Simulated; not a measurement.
# NaAsH+ (triplet): one geometry, many settings

What do other methods and options give for NaAsH+ (triplet) at this geometry, and how long do they take?

Method: the settings change from run to run; program: unnamed code, Gaussian basis.

43 further runs of the same task are left out: 15 for a known fault of the program, 14 that didn't finish, 14 set aside as unsound or not needed.

### Step 1. The geometry

The geometry is a PBE0/def2-TZVP stationary point (not a proven minimum) of the parent state, kept for this charge and spin. No spin-orbit coupling is included. The filled d shell of As may be among the frozen orbitals whatever the setting's name suggests; the logs give the count.

3 atoms, charge 1, spin multiplicity 3.

Atoms are counted from 1 here; the program's logs count them from 0.

Bond lengths: As1–H3 1.537 Å.

### Step 2. BCCD on UHF/cc-pVDZ

in.yaml reads:

```yaml
crystal:
  periodic: [false, false, false]
  atoms:
    - {symbol: As, position_ang: [0.000000, 0.000000, 0.777033]}
    - {symbol: Na, position_ang: [0.000000, 0.000000, -3.091467]}
    - {symbol: H, position_ang: [0.000000, 0.000000, 2.314433]}
basis:
  gaussian: {orbitals: cc-pVDZ}
total_charge: 1
magnetization: {spin_polarized: true, initial_magnetization: 2}
correlation: {method: bccd, electrons: outside_noble_gas}
scf: {lower_state_search: full}
output: {forces: true}
```

Launch:

```
> dft run in.yaml --threads 1 --pin off --events-out ev --progress --plain --max-ram 2393MiB
```

Log, shortened:

```text
Functional definition: HF
  name "HF"
  cite "Fock, Z. Phys. 61, 126 (1930) doi:10.1007/BF01340294"
  parent pbe
[...]
540 factors; integrals over basis functions are off by at most 1.3e-3 eV
[...]
mean field -65209.72694139 eV, -2396.4132643556 hartree, gradient 8.1e-7 eV, S^2 2.020626; 2 other end points of the search recorded, 0 dependent functions left out
19 core orbitals not correlated: weight in the atoms' cores, before any rotation towards them, 1.000 or more for the frozen orbitals, at most 0.000 for the correlated occupied ones
reference -65209.72694139 eV, -2396.4132643556 hartree; 4, 2 occupied and 27, 29 virtual orbitals, 540 factors
second order -2.01340929 eV of doubles, -0.00000000 eV of singles
cycle   1  -2.41158466 eV  change   -4.0e-1 eV  update   4.9e-2
[...]
cycle  11  -2.55812801 eV  change    7.4e-7 eV  update   1.8e-6
[...]
Total energy: -65212.28506940 eV, -2396.5072738259 hartree
Atom 0 at     0.000000     0.000000     0.777033 Å, force    -0.000000    -0.000000     0.090545 eV/Å
Atom 1 at     0.000000     0.000000    -3.091467 Å, force    -0.000000     0.000000     0.159703 eV/Å
Atom 2 at     0.000000     0.000000     2.314433 Å, force     0.000000    -0.000000    -0.250248 eV/Å
Dipole moment:     0.000000     0.000000    -2.590590 e Å
```

It took 3 s on 1 thread of Arm Neoverse V1, shared host.

From the report: ⟨S²⟩ of the determinant 2.021 (pure triplet: 2.00); correlation -2.5581 eV; largest double amplitude 0.04.

### Step 3. CASSCF(4,10)/6-31G

in.yaml reads:

```yaml
crystal:
  periodic: [false, false, false]
  atoms:
    - {symbol: As, position_ang: [0.000000, 0.000000, 0.777033]}
    - {symbol: Na, position_ang: [0.000000, 0.000000, -3.091467]}
    - {symbol: H, position_ang: [0.000000, 0.000000, 2.314433]}
basis:
  gaussian: {orbitals: 6-31G}
total_charge: 1
magnetization: {spin_polarized: false, initial_magnetization: 2}
correlation: {active_space: {window: {electrons: 4, orbitals: 10}, states: [{multiplicity: 3, weights: [1, 0.5, 0.5]}]}}
scf: {lower_state_search: off}
```

Same command.

Log, shortened:

```text
Functional definition: HF
  name "HF"
  cite "Fock, Z. Phys. 61, 126 (1930) doi:10.1007/BF01340294"
  parent pbe
[...]
707 factors; integrals over basis functions are off by at most 1.6e-7 eV
[...]
mean field -65200.58917208 eV, -2396.0774575271 hartree, gradient 8.9e-7 eV, S^2 2.000000; 0 other end points of the search recorded, 0 dependent functions left out
reference -65200.58917208 eV, -2396.0774575271 hartree; 23, 21 occupied and 21, 23 virtual orbitals, 707 factors
state -65201.13248910 eV, -2396.0974240595 hartree
state -65196.64864434 eV, -2395.9326458037 hartree
state -65196.64353435 eV, -2395.9324580150 hartree
Total energy: -65198.88928922 eV, -2396.0149879844 hartree
Checks for a lower state left out: stability, starts, cluster_reference, orbital_swaps, neighbouring_geometries, increment
```

It took 10 s on 1 thread of Arm Neoverse V1, shared host.

From the report: 2,025 determinants; active occupations (of the averaged states) 1.48, 1.24, 1.24, 0.02, 0.01, 0.01, 0.00, 0.00, 0.00, 0.00.

### Step 4. CCSD(T)/cc-pVDZ

in.yaml reads:

```yaml
crystal:
  periodic: [false, false, false]
  atoms:
    - {symbol: As, position_ang: [0.000000, 0.000000, 0.777033]}
    - {symbol: Na, position_ang: [0.000000, 0.000000, -3.091467]}
    - {symbol: H, position_ang: [0.000000, 0.000000, 2.314433]}
basis:
  gaussian: {orbitals: cc-pVDZ}
total_charge: 1
magnetization: {spin_polarized: false, initial_magnetization: 2}
hamiltonian: {xc: {name: PBE0}}
correlation: {method: ccsd_t, electrons: outside_noble_gas}
output: {forces: true}
```

The command is unchanged.

Log, shortened:

```text
Functional definition: PBE0
  name "PBE0"
  cite "Adamo & Barone, J. Chem. Phys. 110, 6158 (1999) doi:10.1063/1.478522"
  cite "Perdew, Burke & Ernzerhof, Phys. Rev. Lett. 77, 3865 (1996) doi:10.1103/PhysRevLett.77.3865"
  parent pbe
[...]
540 factors; integrals over basis functions are off by at most 1.3e-3 eV
[...]
mean field -65255.78508084 eV, -2398.1058697610 hartree, gradient 2.1e-6 eV, S^2 2.000000; 0 other end points of the search recorded, 0 dependent functions left out
19 core orbitals not correlated: weight in the atoms' cores, before any rotation towards them, 1.000 or more for the frozen orbitals, at most 0.000 for the correlated occupied ones
reference -65209.37007165 eV, -2396.4001496347 hartree; 4, 2 occupied and 27, 29 virtual orbitals, 540 factors
second order -2.13497286 eV of doubles, -0.14301245 eV of singles
cycle   1  -2.65022459 eV  change   -3.7e-1 eV  update   4.4e-2
[...]
cycle  12  -2.77298453 eV  change    2.7e-8 eV  update   1.3e-6
perturbative correction -0.05183445 eV, -0.0019048811 hartree
[...]
Total energy: -65212.19489064 eV, -2396.5039598177 hartree
Atom 0 at     0.000000     0.000000     0.777033 Å, force    -0.000000     0.000000     0.045824 eV/Å
Atom 1 at     0.000000     0.000000    -3.091467 Å, force     0.000000    -0.000000     0.160083 eV/Å
Atom 2 at     0.000000     0.000000     2.314433 Å, force     0.000000    -0.000000    -0.205907 eV/Å
Dipole moment:     0.000000     0.000000    -2.589202 e Å
```

It took 7 s on 1 thread of Arm Neoverse V1, shared host.

From the report: correlation -2.8248 eV; T1 0.022; largest double amplitude 0.04. The orbitals are Kohn-Sham ones, so correlation energy and T1 don't compare with those on Hartree-Fock orbitals.

### Step 5. MRCISD+Q(4,4)/cc-pVDZ

in.yaml: that of step 4 with these lines changed.

```diff
@@ -10,4 +10,3 @@
 magnetization: {spin_polarized: false, initial_magnetization: 2}
-hamiltonian: {xc: {name: PBE0}}
-correlation: {method: ccsd_t, electrons: outside_noble_gas}
-output: {forces: true}
+correlation: {method: fic_mrcisd_q, electrons: outside_noble_gas, active_space: {window: {electrons: 4, orbitals: 4}, states: [{multiplicity: 3, weights: [1, 0.5, 1, 0.5]}]}}
+scf: {lower_state_search: light}
```

Same command.

Log, shortened:

```text
Functional definition: HF
  name "HF"
  cite "Fock, Z. Phys. 61, 126 (1930) doi:10.1007/BF01340294"
  parent pbe
[...]
932 factors; integrals over basis functions are off by at most 1.7e-7 eV
[...]
mean field -65209.56320662 eV, -2396.4072472137 hartree, gradient 2.6e-6 eV, S^2 2.000000; 0 other end points of the search recorded, 0 dependent functions left out
reference -65209.56320662 eV, -2396.4072472137 hartree; 23, 21 occupied and 27, 29 virtual orbitals, 932 factors
state -65209.56105680 eV, -2396.4071682093 hartree
state -65205.45890746 eV, -2396.2564170016 hartree
state -65205.45598028 eV, -2396.2563094297 hartree
state -65204.98385640 eV, -2396.2389591973 hartree
contracted CI cycle   1: correlation 0.00000000 eV, 0.0000000000 hartree, residual 1.12e1 eV
contracted CI cycle   2: correlation -2.53567045 eV, -0.0931841703 hartree, residual 1.81e0 eV
[...]
contracted CI cycle   4: correlation -2.94638263 eV, -0.1082775645 hartree, residual 2.84e-1 eV
contracted CI cycle   5: correlation -2.94939703 eV, -0.1083883417 hartree, residual 1.25e-1 eV
contracted CI cycle   6: correlation -2.94988426 eV, -0.1084062471 hartree, residual 4.79e-2 eV
contracted CI cycle   7: correlation -2.94995448 eV, -0.1084088274 hartree, residual 1.88e-2 eV
contracted CI cycle   8: correlation -2.94996508 eV, -0.1084092172 hartree, residual 6.53e-3 eV
contracted CI cycle   9: correlation -2.94996646 eV, -0.1084092679 hartree, residual 2.55e-3 eV
contracted CI cycle  10: correlation -2.94996668 eV, -0.1084092759 hartree, residual 1.07e-3 eV
state -65204.98385640 eV, -2396.2389591973 hartree; corrected -65208.21864049 eV, -2396.3578353199 hartree
an earlier search ended where averaged states of different weights were degenerate, so these states were given the mean of their weights and the orbitals were optimised with it; in the result, neighbours among these states lie up to 2.9e-3 eV apart
Total energy: -65209.58232557 eV, -2396.4079498222 hartree
```

It took 7.5 s on 1 thread of Arm Neoverse V1, shared host.

From the report: 10 determinants; active occupations (of the averaged states) 1.73, 0.96, 0.90, 0.41.

### Step 6. BCCD(T) on ROHF/aug-cc-pVDZ

in.yaml reads:

```yaml
crystal:
  periodic: [false, false, false]
  atoms:
    - {symbol: As, position_ang: [0.000000, 0.000000, 0.777033]}
    - {symbol: Na, position_ang: [0.000000, 0.000000, -3.091467]}
    - {symbol: H, position_ang: [0.000000, 0.000000, 2.314433]}
basis:
  gaussian: {orbitals: aug-cc-pVDZ}
total_charge: 1
magnetization: {spin_polarized: false, initial_magnetization: 2}
correlation: {method: bccd_t, electrons: outside_noble_gas}
```

Launched as before.

Log, shortened:

```text
Functional definition: HF
  name "HF"
  cite "Fock, Z. Phys. 61, 126 (1930) doi:10.1007/BF01340294"
  parent pbe
[...]
762 factors; integrals over basis functions are off by at most 1.1e-3 eV
[...]
mean field -65209.60309670 eV, -2396.4087131470 hartree, gradient 2.7e-6 eV, S^2 2.000000; 0 other end points of the search recorded, 0 dependent functions left out
19 core orbitals not correlated: weight in the atoms' cores, before any rotation towards them, 1.000 or more for the frozen orbitals, at most 0.000 for the correlated occupied ones
reference -65209.60309670 eV, -2396.4087131470 hartree; 4, 2 occupied and 49, 51 virtual orbitals, 762 factors
second order -2.19624723 eV of doubles, -0.08608851 eV of singles
cycle   1  -2.69980121 eV  change   -4.2e-1 eV  update   4.9e-2
[...]
cycle  10  -2.82903396 eV  change    2.8e-6 eV  update   4.0e-6
perturbative correction -0.06414976 eV, -0.0023574603 hartree
Total energy: -65212.49628041 eV, -2396.5150356877 hartree
```

Wall time 3.5 s (1 thread of Arm Neoverse V1, shared host).

From the report: correlation -2.8932 eV; largest double amplitude 0.03.

### Step 7. MP2 on ROHF/def2-SVP

in.yaml: that of step 6 with these lines changed.

```diff
@@ -7,5 +7,6 @@
 basis:
-  gaussian: {orbitals: aug-cc-pVDZ}
+  gaussian: {orbitals: def2-SVP}
 total_charge: 1
 magnetization: {spin_polarized: false, initial_magnetization: 2}
-correlation: {method: bccd_t, electrons: outside_noble_gas}
+correlation: {method: mp2, electrons: all}
+output: {forces: true}
```

Launched as before.

Log, shortened:

```text
Functional definition: HF
  name "HF"
  cite "Fock, Z. Phys. 61, 126 (1930) doi:10.1007/BF01340294"
  parent pbe
[...]
504 factors; integrals over basis functions are off by at most 1.2e-3 eV
[...]
mean field -65201.21902011 eV, -2396.1006040154 hartree, gradient 9.3e-7 eV, S^2 2.000000; 0 other end points of the search recorded, 0 dependent functions left out
[...]
reference -65201.21902011 eV, -2396.1006040154 hartree; 23, 21 occupied and 29, 31 virtual orbitals, 504 factors
second order -6.51793349 eV of doubles, -0.09556386 eV of singles
[...]
Total energy: -65207.83251746 eV, -2396.3436455602 hartree
Atom 0 at     0.000000     0.000000     0.777033 Å, force    -0.000000    -0.000000     0.532783 eV/Å
Atom 1 at     0.000000     0.000000    -3.091467 Å, force     0.000000     0.000000     0.192075 eV/Å
Atom 2 at     0.000000     0.000000     2.314433 Å, force     0.000000    -0.000000    -0.724858 eV/Å
Dipole moment:    -0.000000     0.000000    -2.578482 e Å
```

Wall time 1.5 s (1 thread of Arm Neoverse V1, shared host).

### Step 8. BCCD on ROHF/pcseg-2

in.yaml: that of step 7 with these lines changed.

```diff
@@ -7,6 +7,5 @@
 basis:
-  gaussian: {orbitals: def2-SVP}
+  gaussian: {orbitals: pcseg-2}
 total_charge: 1
 magnetization: {spin_polarized: false, initial_magnetization: 2}
-correlation: {method: mp2, electrons: all}
-output: {forces: true}
+correlation: {method: bccd, electrons: outside_noble_gas}
```

Same command.

Log, shortened:

```text
Functional definition: HF
  name "HF"
  cite "Fock, Z. Phys. 61, 126 (1930) doi:10.1007/BF01340294"
  parent pbe
[...]
537 factors; integrals over basis functions are off by at most 9.7e-4 eV
[...]
mean field -65210.61457036 eV, -2396.4458841185 hartree, gradient 1.6e-6 eV, S^2 2.000000; 0 other end points of the search recorded, 0 dependent functions left out
19 core orbitals not correlated: weight in the atoms' cores, before any rotation towards them, 1.000 or more for the frozen orbitals, at most 0.000 for the correlated occupied ones
reference -65210.61457036 eV, -2396.4458841185 hartree; 4, 2 occupied and 53, 55 virtual orbitals, 537 factors
second order -2.67785616 eV of doubles, -0.09167824 eV of singles
cycle   1  -3.17740082 eV  change   -4.1e-1 eV  update   4.7e-2
[...]
cycle  10  -3.30179362 eV  change    1.9e-6 eV  update   3.8e-6
Total energy: -65213.91636398 eV, -2396.5672227960 hartree
```

It took 2.4 s on 1 thread of Arm Neoverse V1, shared host.

From the report: correlation -3.3018 eV; largest double amplitude 0.04.

### Step 9. CASSCF(2,9)/cc-pVDZ

in.yaml: that of step 8 with these lines changed.

```diff
@@ -7,5 +7,5 @@
 basis:
-  gaussian: {orbitals: pcseg-2}
+  gaussian: {orbitals: cc-pVDZ}
 total_charge: 1
 magnetization: {spin_polarized: false, initial_magnetization: 2}
-correlation: {method: bccd, electrons: outside_noble_gas}
+correlation: {active_space: {window: {electrons: 2, orbitals: 9}}}
```

Same command.

Log:

```text
Functional definition: HF
  name "HF"
  cite "Fock, Z. Phys. 61, 126 (1930) doi:10.1007/BF01340294"
  parent pbe
  exchange = exact_x
  correlation = 0
540 factors; integrals over basis functions are off by at most 1.3e-3 eV
mean field evaluation 1: about -65209.2246 eV, gradient 9.3e0 eV
mean field evaluation 2: about -65209.2265 eV, gradient 9.3e0 eV
mean field evaluation 4: about -65209.5601 eV, gradient 5.5e-1 eV
mean field evaluation 8: about -65209.5632 eV, gradient 3.1e-4 eV
mean field -65209.56318179 eV, -2396.4072463014 hartree, gradient 8.1e-7 eV, S^2 2.000000; 0 other end points of the search recorded, 0 dependent functions left out
reference -65209.56318179 eV, -2396.4072463014 hartree; 23, 21 occupied and 27, 29 virtual orbitals, 540 factors
state -65209.72283207 eV, -2396.4131133408 hartree
Total energy: -65209.72283207 eV, -2396.4131133408 hartree
```

Run time: 4.8 s. Hardware: 1 thread of Arm Neoverse V1, shared host.

From the report: 81 determinants; active occupations 1.00, 1.00, 0.00, 0.00, 0.00, 0.00, 0.00, 0.00, 0.00.

### Step 10. MRCISD+Q(4,6)/cc-pVDZ

in.yaml: that of step 9 with these lines changed.

```diff
@@ -10,2 +10,2 @@
 magnetization: {spin_polarized: false, initial_magnetization: 2}
-correlation: {active_space: {window: {electrons: 2, orbitals: 9}}}
+correlation: {method: fic_mrcisd_q, electrons: outside_noble_gas, active_space: {window: {electrons: 4, orbitals: 6}}}
```

Same command.

Log, shortened:

```text
Functional definition: HF
  name "HF"
  cite "Fock, Z. Phys. 61, 126 (1930) doi:10.1007/BF01340294"
  parent pbe
[...]
540 factors; integrals over basis functions are off by at most 1.3e-3 eV
[...]
mean field -65209.56318179 eV, -2396.4072463014 hartree, gradient 8.1e-7 eV, S^2 2.000000; 0 other end points of the search recorded, 0 dependent functions left out
reference -65209.56318179 eV, -2396.4072463014 hartree; 23, 21 occupied and 27, 29 virtual orbitals, 540 factors
state -65210.33985470 eV, -2396.4357885044 hartree
contracted CI cycle   1: correlation 0.00000000 eV, 0.0000000000 hartree, residual 9.71e0 eV
contracted CI cycle   2: correlation -1.79087393 eV, -0.0658134032 hartree, residual 2.11e0 eV
contracted CI cycle   3: correlation -1.89625002 eV, -0.0696859028 hartree, residual 8.22e-1 eV
contracted CI cycle   4: correlation -1.91319806 eV, -0.0703087319 hartree, residual 3.36e-1 eV
[...]
contracted CI cycle   3: correlation -1.93953348 eV, -0.0712765406 hartree, residual 5.99e-1 eV
contracted CI cycle   4: correlation -1.94653109 eV, -0.0715336982 hartree, residual 2.12e-1 eV
contracted CI cycle   5: correlation -1.94736220 eV, -0.0715642408 hartree, residual 6.62e-2 eV
contracted CI cycle   6: correlation -1.94744610 eV, -0.0715673241 hartree, residual 2.13e-2 eV
contracted CI cycle   7: correlation -1.94745510 eV, -0.0715676548 hartree, residual 6.84e-3 eV
contracted CI cycle   8: correlation -1.94745601 eV, -0.0715676885 hartree, residual 2.16e-3 eV
contracted CI cycle   9: correlation -1.94745610 eV, -0.0715676917 hartree, residual 6.94e-4 eV
state -65210.32015096 eV, -2396.4350644054 hartree; corrected -65212.36066026 eV, -2396.5100517389 hartree
state -65210.32015096 eV, -2396.4350644054 hartree; corrected -65212.36066026 eV, -2396.5100517389 hartree
WARN: the results are in doubt because another end's mean lies 0.020 eV lower, and its corrected mean 0.013 eV higher
Total energy: -65212.36066026 eV, -2396.5100517389 hartree
In doubt: another end's mean lies 0.020 eV lower, and its corrected mean 0.013 eV higher
```

It took 8 s on 1 thread of Arm Neoverse V1, shared host.

From the report: 56 determinants; active occupations 1.96, 1.00, 1.00, 0.03, 0.00, 0.00. Mind the lines of doubt at the end of the log.

### Step 11. All runs side by side

Where basis and cores are those of an earlier FCI/cc-pVDZ run (-65212.3391 eV), and the state is the same kind, the miss against it is given. † marks a result that the program doubts.

| level | correlated | functions | energy (eV) | from FCI (meV) | time |
| --- | --- | --- | --- | --- | --- |
| BCCD on UHF/cc-pVDZ | outside noble gas | 50 | -65212.2851 | 54.0 | 3 s |
| CASSCF(4,10)/6-31G (mean of several states) |  | 44 | -65198.8893 |  | 10 s |
| CCSD(T)/cc-pVDZ (on PBE0 orbitals) | outside noble gas | 50 | -65212.1949 | 144.2 | 7 s |
| MRCISD+Q(4,4)/cc-pVDZ (mean of several states) | outside noble gas | 50 | -65209.5823 |  | 7.5 s |
| BCCD(T) on ROHF/aug-cc-pVDZ | outside noble gas | 72 | -65212.4963 |  | 3.5 s |
| MP2 on ROHF/def2-SVP | all | 52 | -65207.8325 |  | 1.5 s |
| BCCD on ROHF/pcseg-2 | outside noble gas | 76 | -65213.9164 |  | 2.4 s |
| CASSCF(2,9)/cc-pVDZ |  | 50 | -65209.7228 | 2616.2 | 4.8 s |
| MRCISD+Q(4,6)/cc-pVDZ † | outside noble gas | 50 | -65212.3607 | -21.6 | 8 s |

### Step 12. Results

```
quantity                                              value
    runs                                                  9
quickest                        MP2 on ROHF/def2-SVP, 1.5 s
 slowest  CASSCF(4,10)/6-31G (mean of several states), 10 s
```

In words: Total energies in different bases, with other cores or another treatment of relativity can't be set against each other. CASSCF(4,10)/6-31G (mean of several states) took 7 times as long as MP2 on ROHF/def2-SVP; the jobs differ in more than the method. Among the correlated runs with a miss given, it spans -22 to +144 meV. Hartree-Fock, CASSCF and CASCI lack dynamic correlation by design. Cores frozen from Kohn-Sham orbitals shift the total energy.
